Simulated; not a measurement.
**TlGeCl3(110) (Cm bulk, slab 13 Å thick): simulated STM**

The task: relax TlGeCl3(110) (Cm bulk, slab 13 Å thick) and compute the vacuum tail of its states by energy, as an STM tip samples it.

Program: an electronic-structure code. Level of theory: DFT PBE, scalar-relativistic, plane waves, PAW. These are calculated values, not measurements.

## 1. The system as given

The structure is triclinic, space group P1 (No. 1). The conventional cell has a = 5.322 Å, b = 5.328 Å, c = 31.528 Å, α = 90.00°, β = 90.00°, γ = 90.77°. Ge (site symmetry 1) is surrounded by 2 Cl at 2.45 to 2.46 Å. Cl (site symmetry 1) is surrounded by 1 Ge at 2.45 Å. Around Cl (site symmetry 1) lie 1 Ge at 2.46 Å. Tl (site symmetry 1) is surrounded by 12 Cl at 3.60 to 3.90 Å. Ge (site symmetry 1) is surrounded by 3 Cl at 2.45 to 2.46 Å. Only part of the 15 independent sites is listed.

Structure file:

```cif
data_structure
_symmetry_space_group_name_H-M 'P1'
_symmetry_Int_Tables_number 1
_cell_length_a 5.3219
_cell_length_b 5.3281
_cell_length_c 31.5282
_cell_angle_alpha 90.000
_cell_angle_beta 90.000
_cell_angle_gamma 90.774
_cell_volume 893.92
loop_
_atom_site_label
_atom_site_type_symbol
_atom_site_symmetry_multiplicity
_atom_site_Wyckoff_symbol
_atom_site_fract_x
_atom_site_fract_y
_atom_site_fract_z
_atom_site_occupancy
Ge1 Ge 1 a 0.47386 0.51256 0.28546 1
Cl1 Cl 1 a 0.48351 0.97280 0.28824 1
Cl2 Cl 1 a 0.01232 0.48960 0.28928 1
Tl1 Tl 1 a 0.02220 0.99662 0.37139 1
Cl3 Cl 1 a 0.49048 0.48831 0.37662 1
Ge2 Ge 1 a 0.48719 0.49811 0.45442 1
Cl4 Cl 1 a 0.49684 0.95835 0.45720 1
Cl5 Cl 1 a 0.02564 0.47515 0.45825 1
Tl2 Tl 1 a 0.03552 0.98217 0.54035 1
Cl6 Cl 1 a 0.50381 0.47386 0.54558 1
Ge3 Ge 1 a 0.50051 0.48366 0.62338 1
Cl7 Cl 1 a 0.51016 0.94391 0.62616 1
Cl8 Cl 1 a 0.03897 0.46070 0.62721 1
Tl3 Tl 1 a 0.04885 0.96773 0.70932 1
Cl9 Cl 1 a 0.51713 0.45942 0.71454 1
```

Slab cut from the bulk at the bulk's listed lattice constants, lower half held.

## 2. Relaxing the atoms

Input file input.yaml:

```yaml
crystal:
  lattice:
    - [5.3219297, 0.0, 0.0]
    - [-0.07195463, 5.32761782, 0.0]
    - [0.0, 0.0, 31.5281693219]
  atoms:
    - { symbol: Ge, position: [0.47386171, 0.51255711, 0.2854590099] }
    - { symbol: Cl, position: [0.48351192, 0.97280144, 0.2882385999] }
    - { symbol: Cl, position: [0.0123173, 0.48959713, 0.2892831299] }
    - { symbol: Tl, position: [0.02219668, 0.99662144, 0.37139104] }
    - { symbol: Cl, position: [0.49048182, 0.48831159, 0.37661704] }
    - { symbol: Ge, position: [0.48718678, 0.49810992, 0.45442099] }
    - { symbol: Cl, position: [0.49683699, 0.95835425, 0.45720058] }
    - { symbol: Cl, position: [0.02564237, 0.47514994, 0.4582451] }
    - { symbol: Tl, position: [0.03552175, 0.98217426, 0.54035302] }
    - { symbol: Cl, position: [0.50380689, 0.4738644, 0.54557901] }
    - { symbol: Ge, position: [0.50051185, 0.48366273, 0.62338296] }
    - { symbol: Cl, position: [0.51016206, 0.94390706, 0.62616256] }
    - { symbol: Cl, position: [0.03896744, 0.46070275, 0.62720708] }
    - { symbol: Tl, position: [0.04884682, 0.96772707, 0.7093150001] }
    - { symbol: Cl, position: [0.51713196, 0.45941721, 0.7145409901] }
basis:
  ecutwfc: 420.0
  fft_grid_basis: typed
kpoints:
  mp_grid: { grid: [5, 5, 1] }
hamiltonian:
  xc: pbe
  pseudopotentials: { kind: paw }
scf:
  occupations: { method: gaussian, width: 0.05 }
output:
  forces: true
  eigenvalues: true
efield:
  axis: 3
  dipole_correction: true
  ramp_width: 0.04
relax:
  adjacent_minimum: "off"
  f_tol: 0.04
  max_steps: 40
  constraints: [{ sites: [0, 1, 2, 3, 4, 5, 6, 7] }]
```

Started as:

```
dft run input.yaml --threads 2 --pin off --max-ram 4423MiB --backend cpu --events-out ev --progress --plain --runs-dir out
```

Output:

```text
Warning: RAYON_NUM_THREADS=2 ignored (pool sized by the plan → 2); use --threads N
Engine: dft, aarch64-unknown-linux-gnu
Pseudopotentials: kind: paw
Pseudopotential: Ge, paw, valence charge 14, recommended cutoff 420 eV (normal), Ge.paw
Pseudopotential: Cl, paw, valence charge 7, recommended cutoff 420 eV (normal), Cl.paw
Pseudopotential: Tl, paw, valence charge 13, recommended cutoff 420 eV (normal), Tl.paw
Functional definition: PBE
  parameter kappa = 0.804
  parameter beta = 0.06672455060314922
  exchange = pbe_x(kappa = kappa, mu = beta*pi^2/3)
  correlation = pbe_c(beta = beta)
Crystal: 15 atoms, lattice volume = 893.925 Å³
Basis set: ecut = 420 eV, 17419 PW (Γ), exchange–correlation on 72×72×432 points (8 copies of the dense FFT grid, shifted against one another)
Bands: 87, of which v1, the nominal top of the filled ones, is band 72 counted from 1 (71 counted from 0)
Symmetry: 1 space group operations
Space group: P1 (ITA 1), of the structure as read, at distance tolerance 9.6e-5 Å
k-points: 13 of 25 (time reversal used)
Non-local potential: Ge, projectors of the file, l = 0: 2, l = 1: 2, l = 2: 3, l = 3: 1
Non-local potential: Cl, projectors of the file, l = 0: 2, l = 1: 2, l = 2: 2
Non-local potential: Tl, projectors of the file, l = 0: 2, l = 1: 2, l = 2: 2, l = 3: 1
PAW form: soft (Blöchl's): semilocal exchange-correlation on the pseudo side does not see the compensation charge
PAW one-centre angular grid: Ge, 590 points (default); XC on 64 Gauss nodes
PAW one-centre angular grid: Cl, 110 points (default); XC on 64 Gauss nodes
PAW one-centre angular grid: Tl, 590 points (default); XC on 64 Gauss nodes
Initial density: superposition of atomic densities (neutral atoms: chi_scale 0, normalization atom), corrected by the library's trained network
Initial wavefunctions: pseudopotential atomic-orbital guess
Functional: x = pbe(κ = 0.804, μ = 0.2195149727645171), c = pbe(β = 0.06672455060314922)
SCF iter   1: F=—  HF=-56945.520959 eV  |F-HF|=—  |Δ(HF+E_count)|=         —  Δρ=1.61e-3  dr2=2.43e-1  ethr=1.77e-3  p=-0.001 e·Å  D=-1.24e-4 V/Å  ΔV_dip=0.00 eV  dr2_dipole=1.08e-1  V_vac-E_F(+/−)=4.43/4.43 eV  ⟨swp⟩=6.7  Hψ=4254  notcnv=0  defer=13
efield: sawtooth ramp at fractional position 0.9800 (placed from the atoms, in the widest stretch of the axis that holds none; the zero of the levels goes with the place), width 0.0400; the density the first Hamiltonian is built on has a dipole p = -0.001 e·Å; the dipole correction subtracts the counter field D = -1.24e-4 V/Å, which shifts the + side's vacuum level by +0.00 eV against the − side's; the planar-averaged density in the ramp window peaks in size at 6.0e-6 e/Å³
preconditioner: auto → Resta (q_TF=auto, 2.012 Å⁻¹)  ε∞=2.6  [insulator: Δε(μ)=1.260 eV  Ē_g=10.479 eV  σ=0.050 eV  W_gap=1.00  n_scr=132 (ndim 8)  ℏωp=13.3 eV  f_vac=0.479  D(μ)=0.00/eV (n_scr^D=0)  ε∞_Penn≈2.6  vacuum switching on, ρ_ref=8.0e-3 e/Å³]
SCF iter   2: F=—  HF=-56945.495651 eV  |F-HF|=—  |Δ(HF+E_count)|=   2.53e-2  Δρ=1.96e-3  dr2=4.17e-1  ethr=1.69e-4  p=-0.211 e·Å  D=-4.28e-2 V/Å  ΔV_dip=1.35 eV  dr2_dipole=2.72e-1  V_vac-E_F(+/−)=5.13/3.78 eV  ⟨swp⟩=3.0  Hψ=1704  notcnv=0  defer=118
SCF iter   3: F=—  HF=-56945.471430 eV  |F-HF|=—  |Δ(HF+E_count)|=   2.42e-2  Δρ=7.12e-4  dr2=5.04e-2  ethr=1.69e-4  p=-0.068 e·Å  D=-1.37e-2 V/Å  ΔV_dip=0.43 eV  dr2_dipole=2.92e-2  V_vac-E_F(+/−)=4.68/4.25 eV  ⟨swp⟩=2.8  Hψ=1429  notcnv=0  defer=116
SCF iter   4: F=—  HF=-56945.463642 eV  |F-HF|=—  |Δ(HF+E_count)|=   7.79e-3  Δρ=2.91e-4  dr2=4.56e-3  ethr=3.50e-5  p=-0.113 e·Å  D=-2.29e-2 V/Å  ΔV_dip=0.72 eV  dr2_dipole=2.19e-3  V_vac-E_F(+/−)=4.84/4.12 eV  ⟨swp⟩=2.0  Hψ=1114  notcnv=0  defer=116
SCF iter   5: F=—  HF=-56945.463795 eV  |F-HF|=—  |Δ(HF+E_count)|=   1.54e-4  Δρ=1.28e-4  dr2=1.35e-3  ethr=3.17e-6  p=-0.133 e·Å  D=-2.69e-2 V/Å  ΔV_dip=0.85 eV  dr2_dipole=8.43e-4  V_vac-E_F(+/−)=4.91/4.06 eV  ⟨swp⟩=2.1  Hψ=1434  notcnv=0  defer=120
SCF iter   6: F=—  HF=-56945.463674 eV  |F-HF|=—  |Δ(HF+E_count)|=   1.22e-4  Δρ=5.17e-5  dr2=1.56e-4  ethr=9.38e-7  p=-0.128 e·Å  D=-2.59e-2 V/Å  ΔV_dip=0.82 eV  dr2_dipole=7.33e-5  V_vac-E_F(+/−)=4.89/4.08 eV  ⟨swp⟩=1.9  Hψ=1129  notcnv=0  defer=120
SCF iter   7: F=-56945.463654 eV  HF=-56945.463663 eV  |F-HF|=9.42e-6  |Δ(HF+E_count)|=   1.03e-5  Δρ=1.39e-5  dr2=8.00e-6  ethr=2.78e-8  p=-0.125 e·Å  D=-2.54e-2 V/Å  ΔV_dip=0.80 eV  dr2_dipole=3.74e-6  V_vac-E_F(+/−)=4.89/4.09 eV  ⟨swp⟩=10.7  Hψ=5548  notcnv=0
SCF 1 converged in 7 iterations: F = -56945.463654 eV  dr2 = 8.00e-6
relax step   1: F+E_penalty+E_count = -56945.46365384 eV  Δ(F+E_penalty+E_count) = +0.000e0 eV  max|allowed force component| = 1.079e0 eV/Å  Δτ_max = 0.0000 Å  (7 SCF iters, dr2 threshold 4.00e-5 eV, accepted)
[... from here on, the SCF cycles and remarks between the steps are left out ...]
relax step   2: F+E_penalty+E_count = -56945.59342578 eV  Δ(F+E_penalty+E_count) = -1.298e-1 eV  max|allowed force component| = 7.059e-1 eV/Å  Δτ_max = 0.1905 Å  (6 SCF iters, dr2 threshold 7.28e-5 eV, accepted)
relax step   3: F+E_penalty+E_count = -56945.70457348 eV  Δ(F+E_penalty+E_count) = -1.111e-1 eV  max|allowed force component| = 3.396e-1 eV/Å  Δτ_max = 0.1944 Å  (6 SCF iters, dr2 threshold 3.11e-5 eV, accepted)
relax step   4: F+E_penalty+E_count = -56945.79513936 eV  Δ(F+E_penalty+E_count) = -9.057e-2 eV  max|allowed force component| = 1.550e-1 eV/Å  Δτ_max = 0.1906 Å  (6 SCF iters, dr2 threshold 2.67e-5 eV, accepted)
relax step   5: F+E_penalty+E_count = -56945.82800612 eV  Δ(F+E_penalty+E_count) = -3.287e-2 eV  max|allowed force component| = 1.662e-1 eV/Å  Δτ_max = 0.1952 Å  (7 SCF iters, dr2 threshold 5.00e-6 eV, accepted)
relax step   6: F+E_penalty+E_count = -56945.85657146 eV  Δ(F+E_penalty+E_count) = -2.857e-2 eV  max|allowed force component| = 2.077e-1 eV/Å  Δτ_max = 0.2000 Å  (7 SCF iters, dr2 threshold 5.75e-6 eV, accepted)
relax step   7: F+E_penalty+E_count = -56945.86460701 eV  Δ(F+E_penalty+E_count) = -8.036e-3 eV  max|allowed force component| = 6.868e-2 eV/Å  Δτ_max = 0.0882 Å  (5 SCF iters, dr2 threshold 4.31e-5 eV, accepted)
relax step   8: F+E_penalty+E_count = -56945.86888334 eV  Δ(F+E_penalty+E_count) = -4.276e-3 eV  max|allowed force component| = 3.463e-2 eV/Å  Δτ_max = 0.0635 Å  (9 SCF iters, accepted)
relax step   9: F+E_penalty+E_count = -56945.87019744 eV  Δ(F+E_penalty+E_count) = -1.314e-3 eV  max|allowed force component| = 3.027e-2 eV/Å  Δτ_max = 0.0476 Å  (7 SCF iters, accepted)
SCF converged after 7 iterations
Free energy (F): -56945.870197 eV
Harris-Foulkes:  -56945.870197 eV  (|F-HF|=1.78e-8)
Internal energy: -56945.870197 eV  (E = F + TS)
E sigma→0 (E₀):  -56945.870197 eV
Fermi energy:    0.013824 eV
Dipole field:    D = 0.000064 V/Å  (p = 0.000317 e·Å, saw-weighted, corrected)
Work function:   Φ+ = 4.4348 eV   Φ− = 4.4368 eV
Levels:          The Fermi level and band energies are counted from a zero that moves with the ramp; work functions are not
--- Per-component energies (eV) ---
  E_band       = -1637.885629
  E_kinetic    = 2760.399189
  E_local      = -102028.181791  (includes V_loc(G=0)·N_el)
  E_nonlocal   = 2447.624616
  E_hartree    = 49284.432497
  E_xc         = -1878.266943
  E_vxc        = -1709.002139  (∫ρ·V_xc dr)
  E_paw        = -42456.698690  (= ΣΔE_a)
  E_vpaw       = -1677.593909  (= ΣTr[D̂ρ^β])
  E_aug_tail   = 0.001830  (compensation charges beyond the density's cutoff)
  E_efield     = 0.000000  (sawtooth field / dipole correction)
  E_vefield    = 0.002573  (∫n·V_field dr)
  E_ewald      = 34924.819094
  E_smearing   = -0.000000  (= −TS)
  E_closure    = -0.000000  (closes the sum)
  Σ components = -56945.870197   (vs F -56945.870197, Δ=0.00e0)
--- Forces (eV/Å), atoms counted from 1 ---
  atom   1  Ge    -0.44717224     0.41576645     0.63462000
  atom   2  Cl     0.02368051    -0.41880252     0.07923877
  atom   3  Cl     0.38991449     0.00378587     0.06477309
  atom   4  Tl     0.04467162     0.02449412    -0.00395182
  atom   5  Cl     0.02176745    -0.03583300    -1.37652788
  atom   6  Ge    -0.01384823     0.04662513     0.83866142
  atom   7  Cl    -0.01014140     0.00280823    -0.10321159
  atom   8  Cl    -0.00636303    -0.04133581    -0.13498625
  atom   9  Tl    -0.02067191    -0.00635577    -0.00509160
  atom  10  Cl     0.01528663     0.00418115     0.00563860
  atom  11  Ge     0.00639469     0.03026743     0.02915320
  atom  12  Cl     0.00772142    -0.02746737    -0.00691378
  atom  13  Cl    -0.00331270     0.00196237    -0.00259336
  atom  14  Tl    -0.01449898     0.00059945     0.00726107
  atom  15  Cl     0.00658289    -0.00071347    -0.02614283
  max |Σ_I F_I| component: 7.30e-5 eV/Å
--- Band table (eV; the first three rows and the last of 13) ---
  k-point 0: bands = ["-25.8601", "-25.8464", "-25.8340", "-25.8145", "-25.7967", "-25.0238", "-25.0105", "-25.0038", "-24.9957", "-24.9938", "-24.9908", "-24.9861", "-24.9817", "-24.9764", "-24.9741", "-15.9153", "-15.8066", "-15.7332", "-15.3066", "-15.1691", "-15.1355", "-15.0065", "-14.8569", "-14.5681", "-11.7507", "-11.7456", "-11.7393", "-11.7378", "-11.7329", "-11.3472", "-11.3437", "-11.3359", "-11.3128", "-11.3082", "-11.0882", "-11.0877", "-11.0649", "-11.0570", "-11.0417", "-7.8937", "-7.4176", "-7.2633", "-5.8196", "-5.7978", "-5.6537", "-5.5078", "-5.3927", "-5.3338", "-5.2604", "-5.2242", "-5.0672", "-4.7532", "-3.8591", "-3.4803", "-3.3705", "-3.2958", "-3.2034", "-3.1449", "-3.1066", "-3.0820", "-3.0444", "-3.0075", "-2.9434", "-2.9289", "-2.8757", "-2.8551", "-2.7940", "-2.7654", "-2.6027", "-2.4947", "-2.3161", "-1.8473", "1.4038", "2.0365", "2.3002", "3.1321", "3.1645", "3.3374", "3.4521", "3.5044", "3.6364", "3.7495", "4.1216", "4.1940", "4.4523", "4.8508", "4.9104"]
[... 3 lines left out ...]
--- Relaxed structure (9 steps of the walk, 9 accepted, 0 SCFs on fresh bases) ---
  F+E_penalty+E_count = -56945.87019744 eV   max|allowed force component| = 3.027e-2 eV/Å
  atoms:
    - { symbol: Ge, position: [0.47386170999999994, 0.51255711, 0.2854590099] }
    - { symbol: Cl, position: [0.48351192, 0.9728014399999999, 0.2882385999] }
    - { symbol: Cl, position: [0.012317299999999998, 0.48959712999999994, 0.2892831299] }
    - { symbol: Tl, position: [0.02219668, 0.99662144, 0.37139104] }
    - { symbol: Cl, position: [0.49048182000000007, 0.48831159, 0.37661704] }
    - { symbol: Ge, position: [0.48718678, 0.49810992, 0.45442099] }
    - { symbol: Cl, position: [0.4968369899999999, 0.95835425, 0.45720057999999997] }
    - { symbol: Cl, position: [0.02564237, 0.47514994, 0.4582451] }
    - { symbol: Tl, position: [0.09497601325436755, 1.0613131797113184, 0.5354948393623956] }
    - { symbol: Cl, position: [0.4913850419817006, 0.4681818080960669, 0.5396163165878709] }
    - { symbol: Ge, position: [0.48511195355056835, 0.4744606650377497, 0.633704372366557] }
    - { symbol: Cl, position: [0.4986039482861115, 0.9474759129650223, 0.6322892149414752] }
    - { symbol: Cl, position: [0.021238028558354004, 0.45036154890522084, 0.629755243471173] }
    - { symbol: Tl, position: [0.05740309551808274, 0.9938996562384953, 0.6947084468459621] }
    - { symbol: Cl, position: [0.46065547414937796, 0.4590257546513045, 0.7114253895855471] }
```

Wall time 17 min (2 threads of Arm Neoverse N1, shared host); peak memory 1.8 GiB.

The steps of the relaxation:

```csv
step,E - E(step 1) (eV/cell),largest force component (eV/Å)
1,0.0000,1.0791
2,-0.1298,0.7059
3,-0.2409,0.3396
4,-0.3315,0.1550
5,-0.3644,0.1662
6,-0.3929,0.2077
7,-0.4010,0.0687
8,-0.4052,0.0346
9,-0.4065,0.0303
```

Step 1 is the start.

The cell repeats along c, and a dipole correction in the vacuum removes the field between the copies.

Atoms 1, 2, 3, 4, 5, 6, 7, 8, counted from 1, stay fixed.

From the log: gap on the mesh 1.44 eV.

(Part 1 of 2 ends here.)
